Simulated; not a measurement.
# An interface of Rh on InP, part 3 of 3

Aim: for InP, relax bulk Rh, strain Rh to the base's plane, then build the interface, and read its line-up and energy.

DFT PBE, scalar-relativistic, plane waves, PAW. The steps go on from the part before.

## 11. The interface relaxed

input.yaml

```yaml
crystal:
  lattice:
    - [5.9597880423, 0.0, 0.0]
    - [0.0, 5.9597880423, 0.0]
    - [0.0, 0.0, 24.5152479942]
  atoms:
    - { symbol: P, position: [0.25, 0.25, 0.0203954698] }
    - { symbol: P, position: [-0.25, 0.75, 0.0203954698] }
    - { symbol: In, position: [-0.5, 0.0, 0.0811718083] }
    - { symbol: In, position: [0.0, 0.5, 0.0811718083] }
    - { symbol: P, position: [-0.25, 0.25, 0.1419481468] }
    - { symbol: P, position: [-0.75, 0.75, 0.1419481468] }
    - { symbol: In, position: [-1.0, 0.0, 0.2027244853] }
    - { symbol: In, position: [-0.5, 0.5, 0.2027244853] }
    - { symbol: P, position: [-0.75, 0.25, 0.2635008238] }
    - { symbol: P, position: [-1.25, 0.75, 0.2635008238] }
    - { symbol: In, position: [-1.5, 0.0, 0.3242771623] }
    - { symbol: In, position: [-1.0, 0.5, 0.3242771623] }
    - { symbol: P, position: [-1.25, 0.25, 0.3850535008] }
    - { symbol: P, position: [-1.75, 0.75, 0.3850535008] }
    - { symbol: In, position: [-2.0, 0.0, 0.4458298393] }
    - { symbol: In, position: [-1.5, 0.5, 0.4458298393] }
    - { symbol: P, position: [-1.75, 0.25, 0.5066061778] }
    - { symbol: P, position: [-2.25, 0.75, 0.5066061778] }
    - { symbol: In, position: [-2.5, 0.0, 0.5673825163] }
    - { symbol: In, position: [-2.0, 0.5, 0.5673825163] }
    - { symbol: Rh, position: [-2.0, 0.5, 0.6860841505] }
    - { symbol: Rh, position: [-1.8, 0.9, 0.6860841505] }
    - { symbol: Rh, position: [-1.6, 1.3, 0.6860841505] }
    - { symbol: Rh, position: [-1.4, 0.7, 0.6860841505] }
    - { symbol: Rh, position: [-1.2, 1.1, 0.6860841505] }
    - { symbol: Rh, position: [-2.299772521, 0.399903981, 0.7652964147] }
    - { symbol: Rh, position: [-2.099772521, 0.799903981, 0.7652964147] }
    - { symbol: Rh, position: [-1.899772521, 1.199903981, 0.7652964147] }
    - { symbol: Rh, position: [-1.699772521, 0.599903981, 0.7652964147] }
    - { symbol: Rh, position: [-1.499772521, 0.999903981, 0.7652964147] }
    - { symbol: Rh, position: [-2.599545042, 0.299807962, 0.8445086788] }
    - { symbol: Rh, position: [-2.399545042, 0.699807962, 0.8445086788] }
    - { symbol: Rh, position: [-2.199545042, 1.099807962, 0.8445086788] }
    - { symbol: Rh, position: [-1.999545042, 0.499807962, 0.8445086788] }
    - { symbol: Rh, position: [-1.799545042, 0.899807962, 0.8445086788] }
    - { symbol: Rh, position: [-2.899317563, 0.199711943, 0.923720943] }
    - { symbol: Rh, position: [-2.699317563, 0.599711943, 0.923720943] }
    - { symbol: Rh, position: [-2.499317563, 0.999711943, 0.923720943] }
    - { symbol: Rh, position: [-2.299317563, 0.399711943, 0.923720943] }
    - { symbol: Rh, position: [-2.099317563, 0.799711943, 0.923720943] }
basis:
  ecutwfc: 420
kpoints:
  mp_grid: { grid: [6, 6, 2] }
hamiltonian:
  xc: pbe
scf:
  occupations: { method: gaussian, width: 0.1 }
output:
  forces: true
  stress: true
  eigenvalues: true
  populations: true
  write_density: true
  write_potential: true
  elf: true
  volumetric_format: npy
relax:
  adjacent_minimum: "off"
  f_tol: 0.02
  max_steps: 70
  cell: { fix: [a, b, gamma, alpha, beta], stress_tol: 0.15 }
```

Launch:

```
> dft run input.yaml --threads 8 --pin off --max-ram 20480MiB --backend cpu --events-out ev --progress --plain --runs-dir out
```

The program printed:

```text
Warning: RAYON_NUM_THREADS=8 ignored (pool sized by the plan → 8); use --threads N
Engine: dft, aarch64-unknown-linux-gnu
Pseudopotentials: kind: paw
Pseudopotential: P, paw, valence charge 5, recommended cutoff 420 eV (normal), P.paw
Pseudopotential: In, paw, valence charge 13, recommended cutoff 420 eV (normal), In.paw
Pseudopotential: Rh, paw, valence charge 17, recommended cutoff 420 eV (normal), Rh.paw
Functional definition: PBE
  parameter kappa = 0.804
  parameter beta = 0.06672455060314922
  exchange = pbe_x(kappa = kappa, mu = beta*pi^2/3)
  correlation = pbe_c(beta = beta)
Crystal: 40 atoms, lattice volume = 870.759 Å³
Basis set: ecut = 420 eV, 16985 PW (Γ), exchange–correlation on 80×80×360 points (8 copies of the dense FFT grid, shifted against one another)
Bands: 312, of which v1, the nominal top of the filled ones, is band 260 counted from 1 (259 counted from 0)
Symmetry: 1 space group operations
Space group: P1 (ITA 1), of the structure as read, at distance tolerance 9.5e-5 Å
k-points: 40 of 72 (time reversal used)
Non-local potential: P, projectors of the file, l = 0: 2, l = 1: 2, l = 2: 2
Non-local potential: In, projectors of the file, l = 0: 2, l = 1: 2, l = 2: 2, l = 3: 2
Non-local potential: Rh, projectors of the file, l = 0: 3, l = 1: 2, l = 2: 2, l = 3: 1
PAW form: soft (Blöchl's): semilocal exchange-correlation on the pseudo side does not see the compensation charge
PAW one-centre angular grid: P, 110 points (default); XC on 64 Gauss nodes
PAW one-centre angular grid: In, 590 points (default); XC on 64 Gauss nodes
PAW one-centre angular grid: Rh, 590 points (default); XC on 64 Gauss nodes
Initial density: superposition of atomic densities (neutral atoms: chi_scale 0, normalization atom), corrected by the library's trained network
Initial wavefunctions: pseudopotential atomic-orbital guess
Functional: x = pbe(κ = 0.804, μ = 0.2195149727645171), c = pbe(β = 0.06672455060314922)
SCF iter   1: F=—  HF=-191588.526377 eV  |F-HF|=—  |Δ(HF+E_count)|=         —  Δρ=8.51e-3  dr2=6.29e0  ethr=1.77e-3  ⟨swp⟩=6.2  Hψ=47341  notcnv=0  defer=185
preconditioner: auto → LDOS  [metal: Δε(μ)=0.003 eV  Ē_g=8.811 eV  σ=0.100 eV  W_gap=0.02  n_scr=246 (ndim 8)  ℏωp=23.9 eV  f_vac=0.098  D(μ)=37.93/eV (n_scr^D=328)  β→1.0]
SCF iter   2: F=—  HF=-191588.360034 eV  |F-HF|=—  |Δ(HF+E_count)|=   1.66e-1  Δρ=4.12e-3  dr2=1.70e-1  ethr=1.21e-3  ⟨swp⟩=1.4  Hψ=14498  notcnv=0  defer=424
SCF iter   3: F=—  HF=-191588.347857 eV  |F-HF|=—  |Δ(HF+E_count)|=   1.22e-2  Δρ=1.96e-3  dr2=6.42e-2  ethr=3.27e-5  ⟨swp⟩=2.0  Hψ=18343  notcnv=0  defer=532
SCF iter   4: F=—  HF=-191588.336527 eV  |F-HF|=—  |Δ(HF+E_count)|=   1.13e-2  Δρ=5.51e-4  dr2=4.35e-3  ethr=1.24e-5  ⟨swp⟩=2.0  Hψ=16300  notcnv=0  defer=532
SCF iter   5: F=—  HF=-191588.336145 eV  |F-HF|=—  |Δ(HF+E_count)|=   3.82e-4  Δρ=1.50e-4  dr2=7.24e-4  ethr=8.36e-7  ⟨swp⟩=2.0  Hψ=16264  notcnv=0  defer=532
SCF iter   6: F=—  HF=-191588.336124 eV  |F-HF|=—  |Δ(HF+E_count)|=   2.15e-5  Δρ=6.43e-5  dr2=1.00e-4  ethr=1.39e-7  ⟨swp⟩=2.0  Hψ=16508  notcnv=0  defer=532
SCF iter   7: F=—  HF=-191588.336109 eV  |F-HF|=—  |Δ(HF+E_count)|=   1.46e-5  Δρ=2.75e-5  dr2=9.40e-6  ethr=1.93e-8  ⟨swp⟩=2.0  Hψ=17646  notcnv=0  defer=532
SCF iter   8: F=—  HF=-191588.334248 eV  |F-HF|=—  |Δ(HF+E_count)|=   1.86e-3  Δρ=1.01e-5  dr2=1.89e-6  ethr=1.81e-9  ⟨swp⟩=2.0  Hψ=13955  notcnv=0  defer=389
SCF iter   9: F=—  HF=-191588.334248 eV  |F-HF|=—  |Δ(HF+E_count)|=   9.10e-8  Δρ=3.82e-6  dr2=3.64e-7  ethr=3.64e-10  ⟨swp⟩=2.0  Hψ=15458  notcnv=0  defer=389
SCF iter  10: F=-191588.334248 eV  HF=-191588.334248 eV  |F-HF|=4.25e-8  |Δ(HF+E_count)|=   1.06e-8  Δρ=1.39e-6  dr2=4.86e-8  ethr=1.92e-11  ⟨swp⟩=16.9  Hψ=98239  notcnv=0
SCF 1 converged in 10 iterations: F = -191588.334248 eV  dr2 = 4.86e-8
relax step   1: F+E_penalty+E_count = -191588.33424765 eV  Δ(F+E_penalty+E_count) = +0.000e0 eV  max|allowed force component| = 2.260e0 eV/Å  Δτ_max = 0.0000 Å  P = -2.229 GPa  Ω = 870.759 Å³  fix = [a, b, alpha, beta, gamma]  reactions: a -0.753, b -0.920 GPa; alpha -0.011, beta +0.026, gamma +0.028 GPa/rad  (10 SCF iters, dr2 threshold 1.00e-7 eV, accepted)
[... from here on, the SCF cycles and remarks between the steps are left out ...]
relax step   2: F+E_penalty+E_count = -191590.35672190 eV  Δ(F+E_penalty+E_count) = -2.022e0 eV  max|allowed force component| = 1.636e0 eV/Å  Δτ_max = 0.1949 Å  P = -0.840 GPa  Ω = 849.545 Å³  energy of the carried Pulay correction = +7.310e-3 eV  fix = [a, b, alpha, beta, gamma]  reactions: a +0.208, b -0.127 GPa; alpha -0.011, beta +0.022, gamma -0.040 GPa/rad  (8 SCF iters, dr2 threshold 4.00e-6 eV, accepted)
relax step   3: F+E_penalty+E_count = -191591.39542769 eV  Δ(F+E_penalty+E_count) = -1.039e0 eV  max|allowed force component| = 1.546e0 eV/Å  Δτ_max = 0.2000 Å  P = -0.407 GPa  Ω = 839.685 Å³  energy of the carried Pulay correction = +1.077e-2 eV  fix = [a, b, alpha, beta, gamma]  reactions: a +0.580, b +0.055 GPa; alpha -0.013, beta +0.022, gamma -0.076 GPa/rad  (8 SCF iters, dr2 threshold 4.00e-6 eV, accepted)
relax step   4: F+E_penalty+E_count = -191592.34717568 eV  Δ(F+E_penalty+E_count) = -9.517e-1 eV  max|allowed force component| = 8.036e-1 eV/Å  Δτ_max = 0.1944 Å  P = +0.616 GPa  Ω = 827.826 Å³  energy of the carried Pulay correction = +1.498e-2 eV  fix = [a, b, alpha, beta, gamma]  reactions: a +1.402, b +0.754 GPa; alpha -0.012, beta +0.023, gamma -0.309 GPa/rad  (8 SCF iters, dr2 threshold 4.00e-6 eV, accepted)
relax step   5: F+E_penalty+E_count = -191592.78923381 eV  Δ(F+E_penalty+E_count) = -4.421e-1 eV  max|allowed force component| = 8.067e-1 eV/Å  Δτ_max = 0.1951 Å  P = +0.964 GPa  Ω = 822.834 Å³  energy of the carried Pulay correction = +1.678e-2 eV  fix = [a, b, alpha, beta, gamma]  reactions: a +1.537, b +1.513 GPa; alpha -0.006, beta +0.024, gamma -0.309 GPa/rad  (8 SCF iters, dr2 threshold 4.00e-6 eV, accepted)
relax step   6: F+E_penalty+E_count = -191593.25675772 eV  Δ(F+E_penalty+E_count) = -4.675e-1 eV  max|allowed force component| = 5.104e-1 eV/Å  Δτ_max = 0.1989 Å  P = +1.430 GPa  Ω = 818.929 Å³  energy of the carried Pulay correction = +1.818e-2 eV  fix = [a, b, alpha, beta, gamma]  reactions: a +1.781, b +2.312 GPa; alpha -0.002, beta +0.009, gamma -0.251 GPa/rad  (7 SCF iters, dr2 threshold 4.00e-6 eV, accepted)
relax step   7: F+E_penalty+E_count = -191593.44544698 eV  Δ(F+E_penalty+E_count) = -1.887e-1 eV  max|allowed force component| = 1.283e0 eV/Å  Δτ_max = 0.1967 Å  P = +1.496 GPa  Ω = 817.405 Å³  energy of the carried Pulay correction = +1.874e-2 eV  fix = [a, b, alpha, beta, gamma]  reactions: a +1.732, b +2.679 GPa; alpha -0.006, beta -0.005, gamma +0.145 GPa/rad  (7 SCF iters, dr2 threshold 4.00e-6 eV, accepted)
relax step   8: F+E_penalty+E_count = -191593.73352199 eV  Δ(F+E_penalty+E_count) = -2.881e-1 eV  max|allowed force component| = 1.249e0 eV/Å  Δτ_max = 0.2000 Å  P = +1.595 GPa  Ω = 815.006 Å³  energy of the carried Pulay correction = +1.961e-2 eV  fix = [a, b, alpha, beta, gamma]  reactions: a +1.909, b +2.786 GPa; alpha -0.014, beta -0.017, gamma +0.287 GPa/rad  (7 SCF iters, dr2 threshold 4.00e-6 eV, accepted)
relax step   9: F+E_penalty+E_count = -191594.01740167 eV  Δ(F+E_penalty+E_count) = -2.839e-1 eV  max|allowed force component| = 5.458e-1 eV/Å  Δτ_max = 0.1942 Å  P = +1.519 GPa  Ω = 813.731 Å³  energy of the carried Pulay correction = +2.007e-2 eV  fix = [a, b, alpha, beta, gamma]  reactions: a +2.074, b +2.289 GPa; alpha -0.007, beta -0.014, gamma +0.290 GPa/rad  (7 SCF iters, dr2 threshold 4.00e-6 eV, accepted)
iter 1 solved again at ethr=4.18e-5 eV; its pass at ethr=3.10e-3 eV (dr2=2.17e-1 eV) is discarded
SCF iter   1: F=—  HF=-191594.155374 eV  |F-HF|=—  |Δ(HF+E_count)|=         —  Δρ=6.07e-3  dr2=2.49e-1  ethr=4.18e-5  ⟨swp⟩=2.0  Hψ=53621  notcnv=0
preconditioner: auto → LDOS  [metal: Δε(μ)=0.007 eV  Ē_g=9.086 eV  σ=0.100 eV  W_gap=0.04  n_scr=246 (ndim 8)  ℏωp=24.7 eV  f_vac=0.088  D(μ)=28.45/eV (n_scr^D=246)  β→1.0]
SCF iter   2: F=—  HF=-191594.158172 eV  |F-HF|=—  |Δ(HF+E_count)|=   2.80e-3  Δρ=3.59e-3  dr2=1.73e-1  ethr=4.18e-5  ⟨swp⟩=2.2  Hψ=23890  notcnv=0
Step cancelled. What follows is not a result of the run: it is the report of the last solve that finished, which converged after 7 SCF iterations.
Free energy (F): -191594.017402 eV
Harris-Foulkes:  -191594.017404 eV  (|F-HF|=2.30e-6)
Internal energy: -191593.876173 eV  (E = F + TS)
E sigma→0 (E₀):  -191593.946787 eV
Entropy (-TS):   -0.141228 eV (-3.531 meV/atom)
Fermi energy:    11.934523 eV
--- Per-component energies (eV) ---
  E_band       = -4900.252011
  E_kinetic    = 14601.398082
  E_local      = -310033.314412  (includes V_loc(G=0)·N_el)
  E_nonlocal   = 11114.409805
  E_hartree    = 147564.619077
  E_xc         = -7198.356160
  E_vxc        = -7162.156407  (∫ρ·V_xc dr)
  E_paw        = -118992.960120  (= ΣΔE_a)
  E_vpaw       = -8549.885680  (= ΣTr[D̂ρ^β])
  E_aug_tail   = 0.017170  (compensation charges beyond the density's cutoff)
  E_ewald      = 71350.310384
  E_smearing   = -0.141228  (= −TS)
  E_closure    = 0.000000  (closes the sum)
  Σ components = -191594.017402   (vs F -191594.017402, Δ=0.00e0)
--- Forces (eV/Å), atoms counted from 1 ---
  atom   1  P      0.12922763    -0.25275456    -0.33550323
  atom   2  P     -0.13568583     0.23572001    -0.32134346
  atom   3  In    -0.00399365     0.00310725     0.54578139
  atom   4  In    -0.00361637    -0.00425783     0.04369376
  atom   5  P     -0.02131050    -0.02415458     0.02959658
  atom   6  P      0.02372719     0.02024968     0.02935294
  atom   7  In    -0.00132241     0.00070208    -0.00735136
  atom   8  In     0.00171015     0.00103403    -0.02486331
  atom   9  P      0.01027049    -0.01060150     0.02159375
  atom  10  P     -0.00893680     0.01004685     0.02159984
  atom  11  In     0.00071164     0.00042685    -0.02731616
  atom  12  In    -0.00030245     0.00029398    -0.04558619
  atom  13  P      0.01100828     0.00923380    -0.00786905
  atom  14  P     -0.01059170    -0.00939473    -0.00781170
  atom  15  In    -0.00025786     0.00050094    -0.04034001
  atom  16  In     0.00048614    -0.00009663    -0.03960377
  atom  17  P     -0.01055470     0.01217518    -0.00586826
  atom  18  P      0.01021415    -0.01233409    -0.00541928
  atom  19  In    -0.00064467    -0.00041577     0.00099166
  atom  20  In     0.00076259     0.00108923    -0.06706236
  atom  21  Rh    -0.00174453    -0.00042751     0.07385603
  atom  22  Rh    -0.00528057     0.00926250     0.01264800
  atom  23  Rh     0.01785388     0.01693246     0.00232857
  atom  24  Rh    -0.01913439    -0.01683417     0.00255652
  atom  25  Rh     0.00420198    -0.00976538     0.01302969
  atom  26  Rh     0.00449286    -0.03132809    -0.04977121
  atom  27  Rh     0.00431102     0.01277372     0.00916391
  atom  28  Rh    -0.00865731    -0.01482015     0.00978749
  atom  29  Rh    -0.00321960     0.03108630    -0.05018712
  atom  30  Rh    -0.00060910     0.00163195     0.03417055
  atom  31  Rh    -0.06400973     0.10497042    -0.06661722
  atom  32  Rh     0.06364175    -0.11030635    -0.07639163
  atom  33  Rh     0.07403152     0.04225073     0.01083229
  atom  34  Rh     0.00309281    -0.00073680     0.03071457
  atom  35  Rh    -0.07754131    -0.04359618     0.01324409
  atom  36  Rh     0.10351121    -0.03490639     0.14072718
  atom  37  Rh     0.24202701     0.00503177     0.04892130
  atom  38  Rh    -0.01430354     0.02586374    -0.10590564
  atom  39  Rh    -0.21359158    -0.00033117     0.05914360
  atom  40  Rh    -0.09997040     0.03267862     0.13050555
  max |Σ_I F_I| component: 5.72e-4 eV/Å
--- Stress (GPa, compression-positive) ---
        2.015687      -0.290140       0.013619
       -0.290140       2.230873       0.007217
        0.013619       0.007217       0.136318
  P = ⅓ Tr σ = 1.4610 GPa (14.610 kbar)
--- Band table (eV; the first three rows and the last of 40) ---
  k-point 0: bands = ["-66.9356", "-66.8839", "-66.8799", "-66.8609", "-66.8465", "-66.7623", "-66.7267", "-66.7198", "-66.7079", "-66.6549", "-66.6413", "-66.5593", "-66.5295", "-66.5209", "-66.4879", "-66.4815", "-66.3128", "-66.2794", "-66.2789", "-66.2748", "-35.0386", "-35.0305", "-35.0127", "-35.0027", "-34.9645", "-34.9262", "-34.9217", "-34.9211", "-34.8993", "-34.8821", "-34.8083", "-34.7892", "-34.7729", "-34.7700", "-34.7692", "-34.7559", "-34.7382", "-34.6870", "-34.6733", "-34.6528", "-34.6492", "-34.6079", "-34.6045", "-34.5957", "-34.5717", "-34.5419", "-34.5390", "-34.5304", "-34.5249", "-34.5212", "-34.5162", "-34.4919", "-34.4884", "-34.4809", "-34.4554", "-34.4382", "-34.4372", "-34.4264", "-34.3930", "-34.3887", "-34.3816", "-34.3751", "-34.3414", "-34.3364", "-34.3312", "-34.3191", "-34.2868", "-34.1978", "-34.1956", "-34.1898", "-34.1849", "-34.1644", "-34.1423", "-34.1418", "-34.0994", "-34.0908", "-34.0835", "-34.0795", "-34.0441", "-34.0357", "-2.9965", "-2.9556", "-2.9091", "-2.8450", "-2.8313", "-2.8256", "-2.8016", "-2.7947", "-2.7906", "-2.7886", "-2.7532", "-2.7437", "-2.7427", "-2.6927", "-2.6916", "-2.6783", "-2.6762", "-2.6586", "-2.6563", "-2.6312", "-2.6289", "-2.6220", "-2.6197", "-2.6102", "-2.6029", "-2.5849", "-2.5780", "-2.5779", "-2.5674", "-2.5641", "-2.5639", "-2.5519", "-2.5384", "-2.5338", "-2.5273", "-2.5249", "-2.5117", "-2.5046", "-2.4887", "-2.4766", "-2.4707", "-2.3935", "-2.3894", "-2.3842", "-2.3800", "-2.3371", "-2.3108", "-2.3042", "-2.2756", "-2.2274", "-0.3532", "0.4360", "0.8938", "1.0656", "1.5030", "2.1005", "2.3648", "2.4094", "2.4501", "2.5400", "4.5948", "5.0689", "5.3482", "5.7084", "5.9283", "5.9704", "6.0002", "6.0353", "6.1085", "6.2821", "6.4178", "6.5451", "6.5631", "6.7519", "6.7819", "6.8152", "6.8616", "6.9120", "6.9209", "6.9561", "6.9901", "6.9990", "7.0693", "7.1402", "7.2052", "7.2284", "7.2807", "7.3924", "7.4058", "7.4529", "7.5129", "7.5573", "7.6447", "7.6894", "7.7025", "7.7684", "7.8129", "7.8652", "7.9393", "7.9511", "8.0330", "8.2229", "8.2238", "8.2351", "8.3452", "8.4788", "8.5053", "8.5890", "8.5987", "8.6727", "8.6765", "8.8119", "8.8261", "8.8586", "8.8857", "8.9105", "8.9953", "8.9981", "9.0600", "9.0834", "9.1155", "9.1264", "9.1625", "9.1873", "9.3306", "9.3591", "9.4054", "9.4115", "9.4327", "9.4481", "9.4768", "9.5192", "9.5225", "9.5409", "9.6267", "9.6436", "9.6764", "9.7043", "9.7737", "9.8200", "9.8443", "9.8476", "9.8960", "9.9257", "9.9634", "9.9640", "10.0717", "10.1267", "10.1517", "10.2077", "10.3340", "10.3601", "10.4181", "10.4257", "10.4617", "10.4744", "10.5283", "10.5516", "10.5675", "10.7551", "10.7834", "10.9774", "11.0462", "11.0668", "11.1776", "11.1988", "11.3042", "11.3052", "11.3354", "11.3412", "11.3946", "11.4191", "11.4623", "11.6034", "11.6331", "11.6393", "11.7930", "11.9528", "12.0802", "12.1170", "12.1207", "12.1499", "12.2766", "12.2841", "12.3327", "12.3403", "12.4070", "12.4575", "12.4742", "12.5369", "12.6653", "12.7319", "12.7914", "12.9003", "12.9589", "13.0977", "13.2034", "13.2209", "13.3048", "13.3579", "13.5316", "13.6064", "13.7069", "13.7640", "13.7732", "13.8611", "14.0034", "14.0853", "14.2120", "14.2237", "14.4177", "14.4885", "14.4971", "14.5788", "14.6337", "14.8134", "15.0411", "15.0732", "15.4047", "15.6261", "15.6386", "15.8447", "15.8456", "16.2073", "16.3145", "16.5032", "16.6040", "16.8027", "16.8575", "17.1831", "17.3557", "17.3960"]
[... 3 lines left out ...]
End of that report.
Error: SIGTERM received: cancelled by the caller after 2 completed SCF iterations
```

It took 69 min on 8 threads of Arm Neoverse V1, shared host.

Time ran out before the run ended; nothing from it is used below.

## 12. What came out

What follows sums up all 3 parts.

```
                                quantity           value
strain of the film in the plane (xx, yy)  -1.6 %, -1.6 %
               strain energy of the film     10 meV/atom
```

**Reading.** Against the measured lattice constant a of Rh, 3.803 Å (quoted in “Strong-coupling superconductivity of SrIr2 and SrRh2: Phonon engineering of metallic Ir and Rh”, 2021, arxiv:2108.03692), the calculated 3.830 Å is off by +0.7 %. That is the cell relaxed with PBE. The calculation is for a static lattice.
